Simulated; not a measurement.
**C₂H₆F₂Si: a spread of methods and bases**

How do the results and run time of C₂H₆F₂Si respond when the settings are drawn wide?

Program: an electronic-structure code, Gaussian basis. Level of theory: the settings change from run to run. These are calculated values, not measurements.

## 1. The molecule

The structure was relaxed beforehand with PBE0-D4 in a triple-zeta def2 set.

11 atoms, charge 0, spin multiplicity 1.

Atoms are counted from 1 here; the program's logs count them from 0.

Bond lengths: C1–Si2 1.845 Å, C1–H6 1.093 Å, C1–H7 1.093 Å, C1–H8 1.092 Å, Si2–C3 1.845 Å, Si2–F4 1.596 Å, Si2–F5 1.596 Å, C3–H9 1.093 Å, C3–H10 1.092 Å, C3–H11 1.093 Å. Angles: Si2–C1–H6 110.9°, Si2–C1–H7 110.9°, Si2–C1–H8 110.5°, H6–C1–H7 108.2°, H6–C1–H8 108.2°, H7–C1–H8 108.2°, C1–Si2–C3 115.8°, C1–Si2–F4 108.7°, C1–Si2–F5 108.7°, C3–Si2–F4 108.7°, C3–Si2–F5 108.7°, F4–Si2–F5 105.8°, Si2–C3–H9 110.9°, Si2–C3–H10 110.5°, Si2–C3–H11 110.9°, H9–C3–H10 108.2°, H9–C3–H11 108.2°, H10–C3–H11 108.2°.

## 2. LC-wPBE/6-31++G**

Set apart from the defaults: density fitting with def2-universal-jkfit, a grid of angular degree 23.

in.yaml reads:

```yaml
crystal:
  periodic: [false, false, false]
  atoms:
    - {symbol: C, position_ang: [-1.554087, 0.232157, 0.248275]}
    - {symbol: Si, position_ang: [0.094332, 0.272954, -0.578624]}
    - {symbol: C, position_ang: [1.475924, -0.525728, 0.346587]}
    - {symbol: F, position_ang: [-0.033453, -0.423448, -2.008845]}
    - {symbol: F, position_ang: [0.483984, 1.793242, -0.867981]}
    - {symbol: H, position_ang: [-1.518237, 0.743491, 1.213208]}
    - {symbol: H, position_ang: [-1.877951, -0.797131, 0.420096]}
    - {symbol: H, position_ang: [-2.305862, 0.726571, -0.371158]}
    - {symbol: H, position_ang: [1.626032, -0.042919, 1.315198]}
    - {symbol: H, position_ang: [2.408089, -0.452575, -0.218238]}
    - {symbol: H, position_ang: [1.266430, -1.583614, 0.522181]}
basis:
  gaussian: {orbitals: "6-31++G**", fitting: {mean_field: def2-universal-jkfit}, final_grid: {core_spheres: 8, valence_spheres: 7, degree: 23}}
hamiltonian: {xc: {name: LC-wPBE}}
output: {forces: true}
```

On the command line:

```bash
dft run in.yaml --threads 4 --pin off --events-out ev --progress --plain --max-ram 10444MiB
```

The log of the run, cut to the lines that bear on the results:

```text
Functional definition: LC-wPBE
  name "LC-wPBE"
  cite "Vydrov & Scuseria, J. Chem. Phys. 125, 234109 (2006) doi:10.1063/1.2409292"
  cite "Heyd & Scuseria, J. Chem. Phys. 120, 7274 (2004) doi:10.1063/1.1668634"
  cite "Ernzerhof & Perdew, J. Chem. Phys. 109, 3313 (1998) doi:10.1063/1.476928"
  cite "Perdew, Burke & Ernzerhof, Phys. Rev. Lett. 77, 3865 (1996) doi:10.1103/PhysRevLett.77.3865"
  parent pbe
[...]
540 factors; integrals over basis functions are off by at most 2.1e-1 eV
540 factors; integrals over basis functions are off by at most 1.8e-4 eV
[...]
mean field -15481.15776626 eV, -568.9220544045 hartree, gradient 5.2e-5 eV, S^2 0.000000; 0 other end points of the search recorded, 0 dependent functions left out
[...]
reference -15481.15776627 eV, -568.9220544049 hartree; 25, 25 occupied and 110, 110 virtual orbitals, 540 factors
Total energy: -15481.15776627 eV, -568.9220544049 hartree
Atom 0 at    -1.554087     0.232157     0.248275 Å, force    -0.044327     0.004142     0.012039 eV/Å
Atom 1 at     0.094332     0.272954    -0.578624 Å, force    -0.141283    -0.444381     0.927420 eV/Å
Atom 2 at     1.475924    -0.525728     0.346587 Å, force     0.040315    -0.017028     0.014802 eV/Å
Atom 3 at    -0.033453    -0.423448    -2.008845 Å, force    -0.078825    -0.423566    -0.835756 eV/Å
Atom 4 at     0.483984     1.793242    -0.867981 Å, force     0.229780     0.898479    -0.155357 eV/Å
Atom 5 at    -1.518237     0.743491     1.213208 Å, force    -0.009094     0.006149     0.011879 eV/Å
Atom 6 at    -1.877951    -0.797131     0.420096 Å, force    -0.012680    -0.009209     0.003977 eV/Å
Atom 7 at    -2.305862     0.726571    -0.371158 Å, force    -0.012613     0.002134     0.001550 eV/Å
Atom 8 at     1.626032    -0.042919     1.315198 Å, force     0.010165     0.001334     0.012489 eV/Å
Atom 9 at     2.408089    -0.452575    -0.218238 Å, force     0.011985    -0.004017     0.002365 eV/Å
Atom 10 at     1.266430    -1.583614     0.522181 Å, force     0.006576    -0.014037     0.004592 eV/Å
Dipole moment:    -0.071640    -0.225399     0.470442 e Å
```

Run time: 0.9 s. Hardware: 4 threads of Arm Neoverse V2, shared host.

Largest force 1.038 eV/Å, dipole 2.53 D.

## 3. wB97X-V/def2-mTZVPP

This run has finite nuclei, the search for lower states set to light.

in.yaml: that of step 2 with these lines changed.

```diff
@@ -15,4 +15,5 @@
 basis:
-  gaussian: {orbitals: "6-31++G**", fitting: {mean_field: def2-universal-jkfit}, final_grid: {core_spheres: 8, valence_spheres: 7, degree: 23}}
-hamiltonian: {xc: {name: LC-wPBE}}
+  gaussian: {orbitals: def2-mTZVPP, nuclear_model: gaussian}
+hamiltonian: {xc: {name: wB97X-V}}
+scf: {lower_state_search: light}
 output: {forces: true}
```

Launched as before.

The log of the run, cut to the lines that bear on the results:

```text
Functional definition: wB97X-V
  name "wB97X-V"
  cite "Mardirossian & Head-Gordon, Phys. Chem. Chem. Phys. 16, 9904 (2014) doi:10.1039/C3CP54374A"
  cite "Becke, J. Chem. Phys. 107, 8554 (1997) doi:10.1063/1.475007"
  cite "Vydrov & Van Voorhis, J. Chem. Phys. 133, 244103 (2010) doi:10.1063/1.3521275"
[...]
      + integral(e_c_pw_opposite_spin*poly(b97_u_opposite, cos0, cos1)) + vv10(b, c)
1264 factors; their error is unknown
354 factors; integrals over basis functions are off by at most 4.1e-6 eV
[...]
mean field -15487.43070193 eV, -569.1525805384 hartree, gradient 6.9e-5 eV, S^2 0.000000; 0 other end points of the search recorded, 0 dependent functions left out
[...]
reference -15487.43070021 eV, -569.1525804753 hartree; 25, 25 occupied and 118, 118 virtual orbitals, 1264 factors
Total energy: -15487.43070021 eV, -569.1525804753 hartree
[...]
Atom 1 at     0.094332     0.272954    -0.578624 Å, force    -0.043730    -0.137461     0.286835 eV/Å
Atom 2 at     1.475924    -0.525728     0.346587 Å, force     0.053316    -0.030542     0.035164 eV/Å
Atom 3 at    -0.033453    -0.423448    -2.008845 Å, force    -0.033520    -0.182456    -0.373357 eV/Å
Atom 4 at     0.483984     1.793242    -0.867981 Å, force     0.101817     0.397313    -0.074984 eV/Å
Atom 5 at    -1.518237     0.743491     1.213208 Å, force    -0.006717     0.037171     0.068998 eV/Å
Atom 6 at    -1.877951    -0.797131     0.420096 Å, force    -0.031883    -0.070617     0.013513 eV/Å
Atom 7 at    -2.305862     0.726571    -0.371158 Å, force    -0.056161     0.032588    -0.037856 eV/Å
Atom 8 at     1.626032    -0.042919     1.315198 Å, force     0.019181     0.030699     0.069822 eV/Å
Atom 9 at     2.408089    -0.452575    -0.218238 Å, force     0.067052     0.001767    -0.033844 eV/Å
Atom 10 at     1.266430    -1.583614     0.522181 Å, force    -0.005983    -0.077106     0.014347 eV/Å
Dipole moment:    -0.066784    -0.210123     0.438560 e Å
```

It took 5 s on 4 threads of Arm Neoverse V2, shared host.

Largest force 0.417 eV/Å, dipole 2.36 D.

## 4. PBE-QIDH/aug-cc-pVDZ

Options: density fitting with def2-universal-jkfit, a point charge of 2.00 e beside it, relativity set to none.

in.yaml: that of step 3 with these lines changed.

```diff
@@ -15,5 +15,4 @@
 basis:
-  gaussian: {orbitals: def2-mTZVPP, nuclear_model: gaussian}
-hamiltonian: {xc: {name: wB97X-V}}
-scf: {lower_state_search: light}
+  gaussian: {orbitals: aug-cc-pVDZ, fitting: {mean_field: def2-universal-jkfit}, point_charges: [{charge: 2.00, position_ang: [7.349, -0.342, 0.046]}]}
+hamiltonian: {xc: {name: PBE-QIDH}, pseudopotentials: {relativity: none}}
 output: {forces: true}
```

The command is unchanged.

The log of the run, cut to the lines that bear on the results:

```text
Functional definition: PBE-QIDH
  name "PBE-QIDH"
  cite "Brémond, Sancho-García, Pérez-Jiménez & Adamo, J. Chem. Phys. 141, 031101 (2014) doi:10.1063/1.4890314"
  cite "Perdew, Burke & Ernzerhof, Phys. Rev. Lett. 77, 3865 (1996) doi:10.1103/PhysRevLett.77.3865"
[...]
540 factors; integrals over basis functions are off by at most 2.5e-1 eV
[...]
mean field -15464.36936255 eV, -568.3050919475 hartree, gradient 8.3e-6 eV, S^2 0.000000; 0 other end points of the search recorded, 0 dependent functions left out
9 core orbitals not correlated: weight in the atoms' cores, before any rotation towards them, 1.000 or more for the frozen orbitals, at most 0.000 for the correlated occupied ones
reference -15464.36938514 eV, -568.3050927778 hartree; 16, 16 occupied and 148, 148 virtual orbitals, 540 factors
second order -24.76050405 eV of doubles, -0.00000000 eV of singles
[...]
Atom 1 at     0.094332     0.272954    -0.578624 Å, force    -1.246827    -0.417900     1.057810 eV/Å
Atom 2 at     1.475924    -0.525728     0.346587 Å, force     0.366362    -0.139105     0.201518 eV/Å
Atom 3 at    -0.033453    -0.423448    -2.008845 Å, force     0.184773    -0.541225    -1.041410 eV/Å
Atom 4 at     0.483984     1.793242    -0.867981 Å, force     0.604275     1.145634    -0.225029 eV/Å
Atom 5 at    -1.518237     0.743491     1.213208 Å, force    -0.020558     0.056234     0.100437 eV/Å
Atom 6 at    -1.877951    -0.797131     0.420096 Å, force    -0.047055    -0.098615     0.013446 eV/Å
Atom 7 at    -2.305862     0.726571    -0.371158 Å, force    -0.017087     0.048823    -0.090283 eV/Å
Atom 8 at     1.626032    -0.042919     1.315198 Å, force    -0.057659     0.072491     0.121340 eV/Å
Atom 9 at     2.408089    -0.452575    -0.218238 Å, force     0.161185     0.014892    -0.192695 eV/Å
Atom 10 at     1.266430    -1.583614     0.522181 Å, force    -0.052484    -0.094161     0.001122 eV/Å
Dipole moment:    -0.396385    -0.193728     0.452747 e Å
```

Run time: 6 s. Hardware: 4 threads of Arm Neoverse V2, shared host.

Largest force 1.688 eV/Å, dipole 3.04 D.

## 5. PBE0/aug-cc-pVDZ

Options: charge +1, multiplicity 2, atoms shaken by 0.03 Å, the search for lower states set to full.

in.yaml reads:

```yaml
crystal:
  periodic: [false, false, false]
  atoms:
    - {symbol: C, position_ang: [-1.561209, 0.208050, 0.229758]}
    - {symbol: Si, position_ang: [0.082809, 0.282967, -0.596398]}
    - {symbol: C, position_ang: [1.454295, -0.535300, 0.344283]}
    - {symbol: F, position_ang: [-0.014296, -0.423558, -2.084817]}
    - {symbol: F, position_ang: [0.487699, 1.770047, -0.921964]}
    - {symbol: H, position_ang: [-1.511021, 0.730082, 1.142089]}
    - {symbol: H, position_ang: [-1.896340, -0.816544, 0.460973]}
    - {symbol: H, position_ang: [-2.332197, 0.728549, -0.399123]}
    - {symbol: H, position_ang: [1.665214, -0.040107, 1.346017]}
    - {symbol: H, position_ang: [2.386746, -0.486334, -0.250166]}
    - {symbol: H, position_ang: [1.318787, -1.606608, 0.555994]}
basis:
  gaussian: {orbitals: aug-cc-pVDZ}
total_charge: 1
magnetization: {spin_polarized: true, initial_magnetization: 1}
hamiltonian: {xc: {name: PBE0}}
scf: {lower_state_search: full}
```

Same command.

The log of the run:

```text
Functional definition: PBE0
  name "PBE0"
  cite "Adamo & Barone, J. Chem. Phys. 110, 6158 (1999) doi:10.1063/1.478522"
  cite "Perdew, Burke & Ernzerhof, Phys. Rev. Lett. 77, 3865 (1996) doi:10.1103/PhysRevLett.77.3865"
  parent pbe
  parameter a = 0.25
  parameter kappa = 0.804
  parameter beta = 0.06672455060314922
  exchange = (1 - a)*pbe_x(kappa = kappa, mu = beta*pi^2/3) + a*exact_x
  correlation = pbe_c(beta = beta)
1570 factors; their error is unknown
mean field evaluation 1: about -15451.9421 eV, gradient 6.1e1 eV
mean field evaluation 2: about -15443.1216 eV, gradient 8.2e1 eV
mean field evaluation 4: about -15465.6883 eV, gradient 2.1e0 eV
mean field evaluation 8: about -15465.7053 eV, gradient 1.8e-1 eV
mean field evaluation 16: about -15465.7864 eV, gradient 1.1e-3 eV
mean field -15465.78640224 eV, -568.3571671958 hartree, gradient 4.0e-5 eV, S^2 0.756572; 0 other end points of the search recorded, 0 dependent functions left out
reference -15465.78644079 eV, -568.3571686125 hartree; 25, 24 occupied and 148, 149 virtual orbitals, 1570 factors
Total energy: -15465.78644079 eV, -568.3571686125 hartree
```

Run time: 4.3 s. Hardware: 4 threads of Arm Neoverse V2, shared host; peak memory 0.61 GiB.

⟨S²⟩ 0.757.

## 6. revPBE0/cc-pVTZ

Options: density fitting with cc-pVTZ-jkfit, D4 dispersion, the search for lower states set to full.

in.yaml reads:

```yaml
crystal:
  periodic: [false, false, false]
  atoms:
    - {symbol: C, position_ang: [-1.554087, 0.232157, 0.248275]}
    - {symbol: Si, position_ang: [0.094332, 0.272954, -0.578624]}
    - {symbol: C, position_ang: [1.475924, -0.525728, 0.346587]}
    - {symbol: F, position_ang: [-0.033453, -0.423448, -2.008845]}
    - {symbol: F, position_ang: [0.483984, 1.793242, -0.867981]}
    - {symbol: H, position_ang: [-1.518237, 0.743491, 1.213208]}
    - {symbol: H, position_ang: [-1.877951, -0.797131, 0.420096]}
    - {symbol: H, position_ang: [-2.305862, 0.726571, -0.371158]}
    - {symbol: H, position_ang: [1.626032, -0.042919, 1.315198]}
    - {symbol: H, position_ang: [2.408089, -0.452575, -0.218238]}
    - {symbol: H, position_ang: [1.266430, -1.583614, 0.522181]}
basis:
  gaussian: {orbitals: cc-pVTZ, fitting: {mean_field: cc-pVTZ-jkfit}}
hamiltonian: {xc: {name: revPBE0}, dispersion: d4}
scf: {lower_state_search: full}
output: {forces: true}
```

Same command.

The log of the run, cut to the lines that bear on the results:

```text
Functional definition: revPBE0
  name "revPBE0"
  cite "Zhang & Yang, Phys. Rev. Lett. 80, 890 (1998) doi:10.1103/PhysRevLett.80.890"
  cite "Adamo & Barone, J. Chem. Phys. 110, 6158 (1999) doi:10.1063/1.478522"
  cite "Perdew, Burke & Ernzerhof, Phys. Rev. Lett. 77, 3865 (1996) doi:10.1103/PhysRevLett.77.3865"
[...]
617 factors; integrals over basis functions are off by at most 8.4e-1 eV
[...]
mean field -15485.93893999 eV, -569.0977592983 hartree, gradient 5.6e-5 eV, S^2 0.000000; 0 other end points of the search recorded, 0 dependent functions left out
[...]
reference -15485.93897419 eV, -569.0977605550 hartree; 25, 25 occupied and 213, 213 virtual orbitals, 617 factors
Total energy: -15486.42300716 eV, -569.1155484386 hartree
Atom 0 at    -1.554087     0.232157     0.248275 Å, force    -0.165937    -0.009105     0.092933 eV/Å
Atom 1 at     0.094332     0.272954    -0.578624 Å, force    -0.038703    -0.121650     0.253834 eV/Å
Atom 2 at     1.475924    -0.525728     0.346587 Å, force     0.136207    -0.084678     0.102753 eV/Å
Atom 3 at    -0.033453    -0.423448    -2.008845 Å, force    -0.037002    -0.199243    -0.395447 eV/Å
Atom 4 at     0.483984     1.793242    -0.867981 Å, force     0.108586     0.424440    -0.074471 eV/Å
Atom 5 at    -1.518237     0.743491     1.213208 Å, force    -0.009282    -0.006807    -0.003439 eV/Å
Atom 6 at    -1.877951    -0.797131     0.420096 Å, force    -0.005476     0.009489     0.004959 eV/Å
Atom 7 at    -2.305862     0.726571    -0.371158 Å, force     0.000734    -0.004446     0.008279 eV/Å
Atom 8 at     1.626032    -0.042919     1.315198 Å, force     0.005171    -0.010422    -0.002983 eV/Å
Atom 9 at     2.408089    -0.452575    -0.218238 Å, force    -0.003269    -0.003442     0.008165 eV/Å
Atom 10 at     1.266430    -1.583614     0.522181 Å, force     0.008970     0.005865     0.005416 eV/Å
Dipole moment:    -0.064597    -0.203242     0.424197 e Å
```

It took 2.1 s on 4 threads of Arm Neoverse V2, shared host.

Largest force 0.444 eV/Å, dipole 2.28 D.

[end of part 1 of 2]
